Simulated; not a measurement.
# RbTl3: shifting one sublattice, part 2 of 2

Aim: for RbTl3, relax the cell and map the energy as every Rb atom is pushed off its site.

DFT r2SCAN, scalar-relativistic, plane waves, PAW. The steps go on from the part before.

## 4. Zero of the scan

input.yaml reads:

```yaml
crystal:
  lattice:
    - [0.0, 4.0388466221, 4.0388466221]
    - [4.0388466221, 0.0, 4.0388466221]
    - [4.0388466221, 4.0388466221, 0.0]
  atoms:
    - { symbol: Rb, position: [0.0, 0.0, 0.0] }
    - { symbol: Tl, position: [0.25, 0.25, 0.25] }
    - { symbol: Tl, position: [0.75, 0.75, 0.75] }
    - { symbol: Tl, position: [0.5, 0.5, 0.5] }
basis:
  ecutwfc: 500
kpoints:
  mp_grid: { grid: [10, 10, 10] }
hamiltonian:
  xc: r2scan
scf:
  occupations: { method: gaussian, width: 0.15 }
output:
  forces: true
  stress: true
  eigenvalues: true
  write_density: true
  write_potential: true
  elf: true
  volumetric_format: npy
```

Run with:

```sh
$ dft run input.yaml --threads 1 --pin off --max-ram 2560MiB --backend cpu --events-out ev --progress --plain --runs-dir out
```

Standard output (excerpt; [...] marks lines left out):

```text
Warning: RAYON_NUM_THREADS=1 ignored (pool sized by the plan → 1); use --threads N
[...]
Pseudopotentials: kind: paw
Pseudopotential: Rb, paw, valence charge 9, recommended cutoff 500 eV (meta_gga), Rb.paw
Pseudopotential: Tl, paw, valence charge 13, recommended cutoff 500 eV (meta_gga), Tl.paw
Functional definition: r2SCAN
[...]
Crystal: 4 atoms, lattice volume = 131.766 Å³
Basis set: ecut = 500 eV, 3383 PW (Γ), exchange–correlation on 180×180×180 points (64 copies of the dense FFT grid, shifted against one another)
Bands: 29, of which v1, the nominal top of the filled ones, is band 24 counted from 1 (23 counted from 0)
Symmetry: 48 space group operations
Space group: Fm-3m (ITA 225), of the structure as read, at distance tolerance 5.1e-5 Å
k-points: 47 of 1000
[...]
SCF iter   1: F=—  HF=-37653.933250 eV  |F-HF|=—  |Δ(HF+E_count)|=         —  Δρ=7.66e-3  dr2=6.89e-2  dr2_τ=2.22e-2  ethr=1.77e-3  ⟨swp⟩=7.3  Hψ=6723  notcnv=0
[...]
SCF iter   8: F=-37653.926674 eV  HF=-37653.926674 eV  |F-HF|=1.18e-8  |Δ(HF+E_count)|=   1.56e-7  Δρ=2.75e-6  dr2=1.39e-8  dr2_τ=6.10e-10  ethr=2.08e-10  ⟨swp⟩=11.7  Hψ=11092  notcnv=0
[...]
SCF converged after 8 iterations
Free energy (F): -37653.926674 eV
[...]
E sigma→0 (E₀):  -37653.915322 eV
Entropy (-TS):   -0.022704 eV (-5.676 meV/atom)
Fermi energy:    8.366593 eV
[...]
--- Forces (eV/Å), atoms counted from 1 ---
  atom   1  Rb    -0.00000000     0.00000000     0.00000000
  atom   2  Tl    -0.00000000     0.00000000    -0.00000000
  atom   3  Tl    -0.00000000     0.00000000    -0.00000000
  atom   4  Tl     0.00000000    -0.00000000    -0.00000000
[...]
--- Stress (GPa, compression-positive) ---
        0.014107       0.000000      -0.000000
       -0.000000       0.014107       0.000000
       -0.000000      -0.000000       0.014107
  P = ⅓ Tr σ = 0.0141 GPa (0.141 kbar)
--- Band table (eV; the first three rows and the last of 47) ---
[...]
```

Run time: 24 s. Hardware: 1 thread of Arm Neoverse V2, shared host; peak memory 0.84 GiB.

Axes a, b and c in the maps are those of this run's conventional cell (a, b, c = 8.078, 8.078, 8.078 Å).

Density in a lattice plane of the grid's cell (edges 8.08 and 8.08 Å, at 0.000 of the third edge), which holds Rb and Tl.

Ten even steps from ' ' (0.04 e/Å³) to '@' (8.61 e/Å³):
```
::::..              ..==**==..              ..::
....                  ......                  ..
                                                
                                                
                                                
                                                
                                                
....                  ......                  ..
**==..              ..::::::..              ..==
@@##::              ..::  ::..              ::##
**==..              ..::::::..              ..==
....                  ......                  ..
                                                
                                                
                                                
                                                
                                                
....                  ......                  ..
::::..              ..==**==..              ..::
  ::..              ::##@@##::              ..::
```
Columns run along the first of these edges and rows up along the second, over one cell in 24 and 20 even steps from the bottom left corner. Atoms in the plane (fractional): Rb at (0.00, 0.00), Rb at (0.50, 0.50), Tl at (0.00, 0.50), Tl at (0.50, 0.00).

ELF in the same plane.

Ten even steps from ' ' (0.00) to '@' (0.87):
```
++%%@@%%::    ::--====..  ..====--::    ::%%@@%%
@@@@%%==    ..::----==========----::..    ==%%@@
**++::      ....::--------------::....      ::++
          ........::::------::::........        
    ..................      ..................  
----::::........                  ........::::--
--------::....      ::++**++::      ....::------
======----::..    ==%%@@@@@@%%==    ..::----====
  ..====--::    ::%%@@%%++%%@@%%::    ::--====..
    --==--::    --@@@@==  ==@@@@--    ::--==--  
  ..====--::    ::%%@@%%++%%@@%%::    ::--====..
======----::..    ==%%@@@@@@%%==    ..::----====
--------::....      ::++**++::      ....::------
----::::........                  ........::::--
    ..................      ..................  
          ........::::------::::........        
**++::      ....::--------------::....      ::++
@@@@%%==    ..::----==========----::..    ==%%@@
++%%@@%%::    ::--====..  ..====--::    ::%%@@%%
  ==@@@@--    ::--==--      --==--::    --@@@@==
```
Columns run along the first of these edges and rows up along the second, over one cell in 24 and 20 even steps from the bottom left corner. Atoms in the plane (fractional): Rb at (0.00, 0.00), Rb at (0.50, 0.50), Tl at (0.00, 0.50), Tl at (0.50, 0.00).

Both are smooth fields of the valence electrons: close to the nuclei they are not physical.

The reference gives a free energy of -37653.9267 eV, pressure 0.01 GPa, largest force 0.000 eV/Å and gap on the mesh none (metal).

## 5. Changing settings: occupations.method fermi_dirac, occupations.width 0.2

Changes to input.yaml since step 4:

```diff
@@ -17,10 +17,6 @@
 scf:
-  occupations: { method: gaussian, width: 0.15 }
+  occupations: { method: fermi_dirac, width: 0.2 }
 output:
   forces: true
+  eigenvalues: true
   stress: true
-  eigenvalues: true
-  write_density: true
-  write_potential: true
-  elf: true
-  volumetric_format: npy
```

Run with:

```sh
$ dft run input.yaml --threads 1 --pin off --max-ram 2560MiB --backend cpu --events-out ev --progress --plain --runs-dir out
```

Standard output (excerpt; [...] marks lines left out):

```text
Warning: RAYON_NUM_THREADS=1 ignored (pool sized by the plan → 1); use --threads N
band count auto-derived: 31 (N_el = 48.0; filled up to band 24; 29 by the electrons, moments and atoms)
[...]
Pseudopotentials: kind: paw
Pseudopotential: Rb, paw, valence charge 9, recommended cutoff 500 eV (meta_gga), Rb.paw
Pseudopotential: Tl, paw, valence charge 13, recommended cutoff 500 eV (meta_gga), Tl.paw
Functional definition: r2SCAN
[...]
Crystal: 4 atoms, lattice volume = 131.766 Å³
Basis set: ecut = 500 eV, 3383 PW (Γ), exchange–correlation on 180×180×180 points (64 copies of the dense FFT grid, shifted against one another)
Bands: 31, of which v1, the nominal top of the filled ones, is band 24 counted from 1 (23 counted from 0)
Symmetry: 48 space group operations
Space group: Fm-3m (ITA 225), of the structure as read, at distance tolerance 5.1e-5 Å
k-points: 47 of 1000
[...]
SCF iter   1: F=—  HF=-37654.062459 eV  |F-HF|=—  |Δ(HF+E_count)|=         —  Δρ=7.64e-3  dr2=7.10e-2  dr2_τ=2.21e-2  ethr=1.77e-3  ⟨swp⟩=8.1  Hψ=7343  notcnv=0
[...]
SCF iter   8: F=-37654.055214 eV  HF=-37654.055214 eV  |F-HF|=1.08e-8  |Δ(HF+E_count)|=   1.27e-7  Δρ=2.63e-6  dr2=1.21e-8  dr2_τ=6.62e-10  ethr=2.08e-10  ⟨swp⟩=6.1  Hψ=6534  notcnv=0
[...]
SCF converged after 8 iterations
Free energy (F): -37654.055214 eV
[...]
E sigma→0 (E₀):  -37653.914158 eV
Entropy (-TS):   -0.282112 eV (-70.528 meV/atom)
Fermi energy:    8.385898 eV
[...]
--- Forces (eV/Å), atoms counted from 1 ---
  atom   1  Rb    -0.00000000     0.00000000     0.00000000
  atom   2  Tl     0.00000000     0.00000000     0.00000000
  atom   3  Tl     0.00000000     0.00000000     0.00000000
  atom   4  Tl     0.00000000    -0.00000000    -0.00000000
[...]
--- Stress (GPa, compression-positive) ---
        0.282246       0.000000       0.000000
       -0.000000       0.282246      -0.000000
        0.000000      -0.000000       0.282246
  P = ⅓ Tr σ = 0.2822 GPa (2.822 kbar)
--- Band table (eV; the first three rows and the last of 47) ---
[...]
```

It took 20 s on 1 thread of Arm Neoverse V2, shared host; peak memory 0.85 GiB.

| run | ending | energy change | pressure (GPa) | gap (eV) | force (eV/Å) | cycles | time |
| --- | --- | --- | --- | --- | --- | --- | --- |
| step 4 | converged | 0 | 0.0 | 0.00 | 0.00 | 8 | 24 s |
| variant | converged | +0.3 meV/atom (σ→0) | 0.3 | 0.00 | 0.00 | 8 | 20 s |

Changing the smearing hardly moves the energy: +0.3 meV/atom.

## 6. Next: shifting one sublattice

Every Rb atom is moved by x along the Cartesian unit vector (0.000, 1.000, 0.000); the cell and all other atoms stay fixed. Forces below are components along that vector, summed over the moved atoms.

## 7. At x = -0.500 Å

Changes to input.yaml since step 4:

```diff
@@ -6,3 +6,3 @@
   atoms:
-    - { symbol: Rb, position: [0.0, 0.0, 0.0] }
+    - { symbol: Rb, position: [-0.0618988596, 0.0618988596, -0.0618988596] }
     - { symbol: Tl, position: [0.25, 0.25, 0.25] }
@@ -22,5 +22 @@
   eigenvalues: true
-  write_density: true
-  write_potential: true
-  elf: true
-  volumetric_format: npy
```

Run with:

```sh
$ dft run input.yaml --threads 1 --pin off --max-ram 2560MiB --backend cpu --events-out ev --progress --plain --runs-dir out
```

Standard output (excerpt; [...] marks lines left out):

```text
Warning: RAYON_NUM_THREADS=1 ignored (pool sized by the plan → 1); use --threads N
[...]
Pseudopotentials: kind: paw
Pseudopotential: Rb, paw, valence charge 9, recommended cutoff 500 eV (meta_gga), Rb.paw
Pseudopotential: Tl, paw, valence charge 13, recommended cutoff 500 eV (meta_gga), Tl.paw
Functional definition: r2SCAN
[...]
Crystal: 4 atoms, lattice volume = 131.766 Å³
Basis set: ecut = 500 eV, 3383 PW (Γ), exchange–correlation on 180×180×180 points (64 copies of the dense FFT grid, shifted against one another)
Bands: 29, of which v1, the nominal top of the filled ones, is band 24 counted from 1 (23 counted from 0)
Symmetry: 8 space group operations
Space group: I4mm (ITA 107), of the structure as read, at distance tolerance 5.1e-5 Å
k-points: 102 of 1000 (time reversal used)
[...]
SCF iter   1: F=—  HF=-37653.604914 eV  |F-HF|=—  |Δ(HF+E_count)|=         —  Δρ=7.65e-3  dr2=6.93e-2  dr2_τ=2.24e-2  ethr=1.77e-3  ⟨swp⟩=7.5  Hψ=14851  notcnv=0
[...]
SCF iter   8: F=-37653.600781 eV  HF=-37653.600781 eV  |F-HF|=7.63e-9  |Δ(HF+E_count)|=   1.59e-7  Δρ=2.69e-6  dr2=1.59e-8  dr2_τ=9.19e-10  ethr=2.08e-10  ⟨swp⟩=7.7  Hψ=13783  notcnv=0
[...]
SCF converged after 8 iterations
Free energy (F): -37653.600781 eV
[...]
E sigma→0 (E₀):  -37653.589860 eV
Entropy (-TS):   -0.021841 eV (-5.460 meV/atom)
Fermi energy:    8.379250 eV
[...]
--- Forces (eV/Å), atoms counted from 1 ---
  atom   1  Rb     0.00000000     1.32911683     0.00000000
  atom   2  Tl    -0.00000000    -0.57618231    -0.00000000
  atom   3  Tl     0.00000000    -0.57618231     0.00000000
  atom   4  Tl     0.00000000    -0.17678018     0.00000000
[...]
--- Stress (GPa, compression-positive) ---
        1.198011       0.000000       0.000000
        0.000000       0.612049       0.000000
        0.000000       0.000000       1.198011
  P = ⅓ Tr σ = 1.0027 GPa (10.027 kbar)
--- Band table (eV; the first three rows and the last of 102) ---
[...]
```

Wall time 59 s (1 thread of Arm Neoverse V2, shared host); peak memory 0.86 GiB.

## 8. x = 0.375 Å

Changes to input.yaml since step 7:

```diff
@@ -6,3 +6,3 @@
   atoms:
-    - { symbol: Rb, position: [-0.0618988596, 0.0618988596, -0.0618988596] }
+    - { symbol: Rb, position: [0.0464241447, -0.0464241447, 0.0464241447] }
     - { symbol: Tl, position: [0.25, 0.25, 0.25] }
```

Run with:

```sh
$ dft run input.yaml --threads 1 --pin off --max-ram 2560MiB --backend cpu --events-out ev --progress --plain --runs-dir out
```

Standard output (excerpt; [...] marks lines left out):

```text
[...]
SCF converged after 8 iterations
Free energy (F): -37653.744977 eV
[...]
E sigma→0 (E₀):  -37653.733856 eV
Entropy (-TS):   -0.022242 eV (-5.560 meV/atom)
Fermi energy:    8.374123 eV
[...]
--- Forces (eV/Å), atoms counted from 1 ---
  atom   1  Rb     0.00000000    -0.98053522     0.00000000
  atom   2  Tl     0.00000000     0.44141977     0.00000000
  atom   3  Tl    -0.00000000     0.44141977    -0.00000000
  atom   4  Tl     0.00000000     0.09772020     0.00000000
[...]
--- Stress (GPa, compression-positive) ---
        0.684486       0.000000       0.000000
        0.000000       0.340754       0.000000
        0.000000       0.000000       0.684486
  P = ⅓ Tr σ = 0.5699 GPa (5.699 kbar)
--- Band table (eV; the first three rows and the last of 102) ---
[...]
```

Run time: 59 s. Hardware: 1 thread of Arm Neoverse V2, shared host; peak memory 0.86 GiB.

## 9. At x = -0.250 Å

Changes to input.yaml since step 8:

```diff
@@ -6,3 +6,3 @@
   atoms:
-    - { symbol: Rb, position: [0.0464241447, -0.0464241447, 0.0464241447] }
+    - { symbol: Rb, position: [-0.0309494298, 0.0309494298, -0.0309494298] }
     - { symbol: Tl, position: [0.25, 0.25, 0.25] }
@@ -22 +22,5 @@
   eigenvalues: true
+  write_density: true
+  write_potential: true
+  elf: true
+  volumetric_format: npy
```

Run with:

```sh
$ dft run input.yaml --threads 1 --pin off --max-ram 2560MiB --backend cpu --events-out ev --progress --plain --runs-dir out
```

Standard output (excerpt; [...] marks lines left out):

```text
Warning: RAYON_NUM_THREADS=1 ignored (pool sized by the plan → 1); use --threads N
[...]
Pseudopotentials: kind: paw
Pseudopotential: Rb, paw, valence charge 9, recommended cutoff 500 eV (meta_gga), Rb.paw
Pseudopotential: Tl, paw, valence charge 13, recommended cutoff 500 eV (meta_gga), Tl.paw
Functional definition: r2SCAN
[...]
Crystal: 4 atoms, lattice volume = 131.766 Å³
Basis set: ecut = 500 eV, 3383 PW (Γ), exchange–correlation on 180×180×180 points (64 copies of the dense FFT grid, shifted against one another)
Bands: 29, of which v1, the nominal top of the filled ones, is band 24 counted from 1 (23 counted from 0)
Symmetry: 8 space group operations
Space group: I4mm (ITA 107), of the structure as read, at distance tolerance 5.1e-5 Å
k-points: 102 of 1000 (time reversal used)
[...]
SCF iter   1: F=—  HF=-37653.853026 eV  |F-HF|=—  |Δ(HF+E_count)|=         —  Δρ=7.66e-3  dr2=6.93e-2  dr2_τ=2.22e-2  ethr=1.77e-3  ⟨swp⟩=7.4  Hψ=14560  notcnv=0
[...]
SCF iter   8: F=-37653.846475 eV  HF=-37653.846475 eV  |F-HF|=8.98e-9  |Δ(HF+E_count)|=   1.58e-7  Δρ=2.67e-6  dr2=1.41e-8  dr2_τ=8.71e-10  ethr=2.08e-10  ⟨swp⟩=11.8  Hψ=23798  notcnv=0
[...]
SCF converged after 8 iterations
Free energy (F): -37653.846475 eV
[...]
E sigma→0 (E₀):  -37653.835248 eV
Entropy (-TS):   -0.022453 eV (-5.613 meV/atom)
Fermi energy:    8.370209 eV
[...]
--- Forces (eV/Å), atoms counted from 1 ---
  atom   1  Rb     0.00000000     0.64530600     0.00000000
  atom   2  Tl     0.00000000    -0.29819798     0.00000000
  atom   3  Tl    -0.00000000    -0.29819798     0.00000000
  atom   4  Tl     0.00000000    -0.04893096     0.00000000
[...]
--- Stress (GPa, compression-positive) ---
        0.312913       0.000000       0.000000
        0.000000       0.156819       0.000000
        0.000000       0.000000       0.312913
  P = ⅓ Tr σ = 0.2609 GPa (2.609 kbar)
--- Band table (eV; the first three rows and the last of 102) ---
[...]
```

It took 79 s on 1 thread of Arm Neoverse V2, shared host; peak memory 0.85 GiB.

The maps below are laid out on this run's own conventional cell (a, b, c = 5.712, 5.712, 8.078 Å).

Density in a lattice plane of the grid's cell (edges 5.71 and 8.08 Å, at 0.000 of the third edge), which holds Rb and Tl.

Ten even steps from '0' (0.03 e/Å³) to '9' (8.61 e/Å³):
```
1210000000000012
2210000000000012
0000000111000000
0000001464100000
0000002696200000
0000001464100000
0000000111000000
1100000000000001
6410000000000014
9620000000000026
6410000000000014
1100000000000001
0000000111000000
0000001464100000
0000002696200000
0000001464100000
0000000111000000
0000000000000000
2100000000000001
1210000000000012
```
Columns run along the first of these edges and rows up along the second, over one cell in 16 and 20 even steps from the bottom left corner. Atoms in the plane (fractional): Rb at (0.00, 0.97), Tl at (0.50, 0.25), Tl at (0.50, 0.75), Tl at (0.00, 0.50).

ELF in the same plane.

Ten even steps from ' ' (0.02) to '@' (0.87):
```
  ++@@%%..  ..::::::..  ..%%@@++
%%@@@@++  ..----------..  ++@@@@
@@%%++..  --==========--  ..++%%
::..    ::====..  ..====::    ..
      ..--==--      --==--..    
::::::::----==..  ..==----::::::
------::::----======----::::----
======--::::----------::::--====
  ..==----::::::::::::::----==..
    --==--::..........::--==--  
  ..==----::::::::::::::----==..
====----::::----------::::----==
------::::----======----::::----
--::::::----==..  ..==----::::::
......::--==--      --==--::....
      ..--====..  ..====--..    
....    ::--==========--::    ..
%%%%++    ::----------::    ++%%
@@@@@@++    ..::::::..    ++@@@@
..**@@%%..    ......    ..%%@@**
```
Columns run along the first of these edges and rows up along the second, over one cell in 16 and 20 even steps from the bottom left corner. Atoms in the plane (fractional): Rb at (0.00, 0.97), Tl at (0.50, 0.25), Tl at (0.50, 0.75), Tl at (0.00, 0.50).

Both are smooth fields of the valence electrons: close to the nuclei they are not physical.

## 10. Point x = 0.125 Å

Changes to input.yaml since step 9:

```diff
@@ -6,3 +6,3 @@
   atoms:
-    - { symbol: Rb, position: [-0.0309494298, 0.0309494298, -0.0309494298] }
+    - { symbol: Rb, position: [0.0154747149, -0.0154747149, 0.0154747149] }
     - { symbol: Tl, position: [0.25, 0.25, 0.25] }
@@ -22,5 +22 @@
   eigenvalues: true
-  write_density: true
-  write_potential: true
-  elf: true
-  volumetric_format: npy
```

Run with:

```sh
$ dft run input.yaml --threads 1 --pin off --max-ram 2560MiB --backend cpu --events-out ev --progress --plain --runs-dir out
```

Standard output (excerpt; [...] marks lines left out):

```text
Warning: RAYON_NUM_THREADS=1 ignored (pool sized by the plan → 1); use --threads N
[...]
Pseudopotentials: kind: paw
Pseudopotential: Rb, paw, valence charge 9, recommended cutoff 500 eV (meta_gga), Rb.paw
Pseudopotential: Tl, paw, valence charge 13, recommended cutoff 500 eV (meta_gga), Tl.paw
Functional definition: r2SCAN
[...]
Crystal: 4 atoms, lattice volume = 131.766 Å³
Basis set: ecut = 500 eV, 3383 PW (Γ), exchange–correlation on 180×180×180 points (64 copies of the dense FFT grid, shifted against one another)
Bands: 29, of which v1, the nominal top of the filled ones, is band 24 counted from 1 (23 counted from 0)
Symmetry: 8 space group operations
Space group: I4mm (ITA 107), of the structure as read, at distance tolerance 5.1e-5 Å
k-points: 102 of 1000 (time reversal used)
[...]
SCF iter   1: F=—  HF=-37653.913622 eV  |F-HF|=—  |Δ(HF+E_count)|=         —  Δρ=7.66e-3  dr2=6.91e-2  dr2_τ=2.22e-2  ethr=1.77e-3  ⟨swp⟩=7.5  Hψ=14530  notcnv=0
[...]
SCF iter   8: F=-37653.906715 eV  HF=-37653.906715 eV  |F-HF|=1.01e-8  |Δ(HF+E_count)|=   1.53e-7  Δρ=2.70e-6  dr2=1.38e-8  dr2_τ=7.84e-10  ethr=2.08e-10  ⟨swp⟩=7.6  Hψ=13986  notcnv=0
[...]
SCF converged after 8 iterations
Free energy (F): -37653.906715 eV
[...]
E sigma→0 (E₀):  -37653.895406 eV
Entropy (-TS):   -0.022619 eV (-5.655 meV/atom)
Fermi energy:    8.367554 eV
[...]
--- Forces (eV/Å), atoms counted from 1 ---
  atom   1  Rb     0.00000000    -0.31983763     0.00000000
  atom   2  Tl    -0.00000000     0.15014849    -0.00000000
  atom   3  Tl     0.00000000     0.15014849     0.00000000
  atom   4  Tl    -0.00000000     0.01954822     0.00000000
[...]
--- Stress (GPa, compression-positive) ---
        0.088846       0.000000       0.000000
        0.000000       0.049486       0.000000
        0.000000       0.000000       0.088846
  P = ⅓ Tr σ = 0.0757 GPa (0.757 kbar)
--- Band table (eV; the first three rows and the last of 102) ---
[...]
```

Run time: 59 s. Hardware: 1 thread of Arm Neoverse V2, shared host; peak memory 0.86 GiB.

## 11. All points together

The scan, with free energies counted from the undisturbed cell:

```
 x (Å)  ΔE (meV/cell)  force on the moved atoms (eV/Å)  pressure (GPa)
-0.500          325.9                            1.329             1.0
-0.250           80.2                            0.645             0.3
 0.000            0.0                            0.000             0.0
 0.125           20.0                           -0.320             0.1
 0.375          181.7                           -0.981             0.6
```

## 12. Outcome

What follows sums up all 2 parts. Changes of volume or cell count from the first structure of part 1.

| quantity | value |
| --- | --- |
| relaxed cell (conventional) | a = 8.078 Å, b = 8.078 Å, c = 8.078 Å, α = 90.00°, β = 90.00°, γ = 90.00° |
| space group (0.01 Å) | Fm-3m (No. 225) |
| volume | 32.94 Å³/atom |
| formation energy (elements from runs with the same settings, not shown) | -0.04 eV/atom |
| force constant along x, from the points at -0.250, 0 and 0.125 Å | 2.57 eV/Å² |
| step 5, run with occupations.method fermi_dirac, occupations.width 0.2 (against step 4) | +0.3 meV/atom |

**Reading.** Relaxation lowered the volume by 5.7 %. The restoring force grows by 2.57 eV/Å per Å near the site; for the mass of Rb against a rigid frame that is a vibration of about 90 cm⁻¹. The step of 0.25 Å is wide, so anharmonic terms mix in. No sampled point lies below the undisturbed cell. Spin-orbit coupling is left out for Tl.
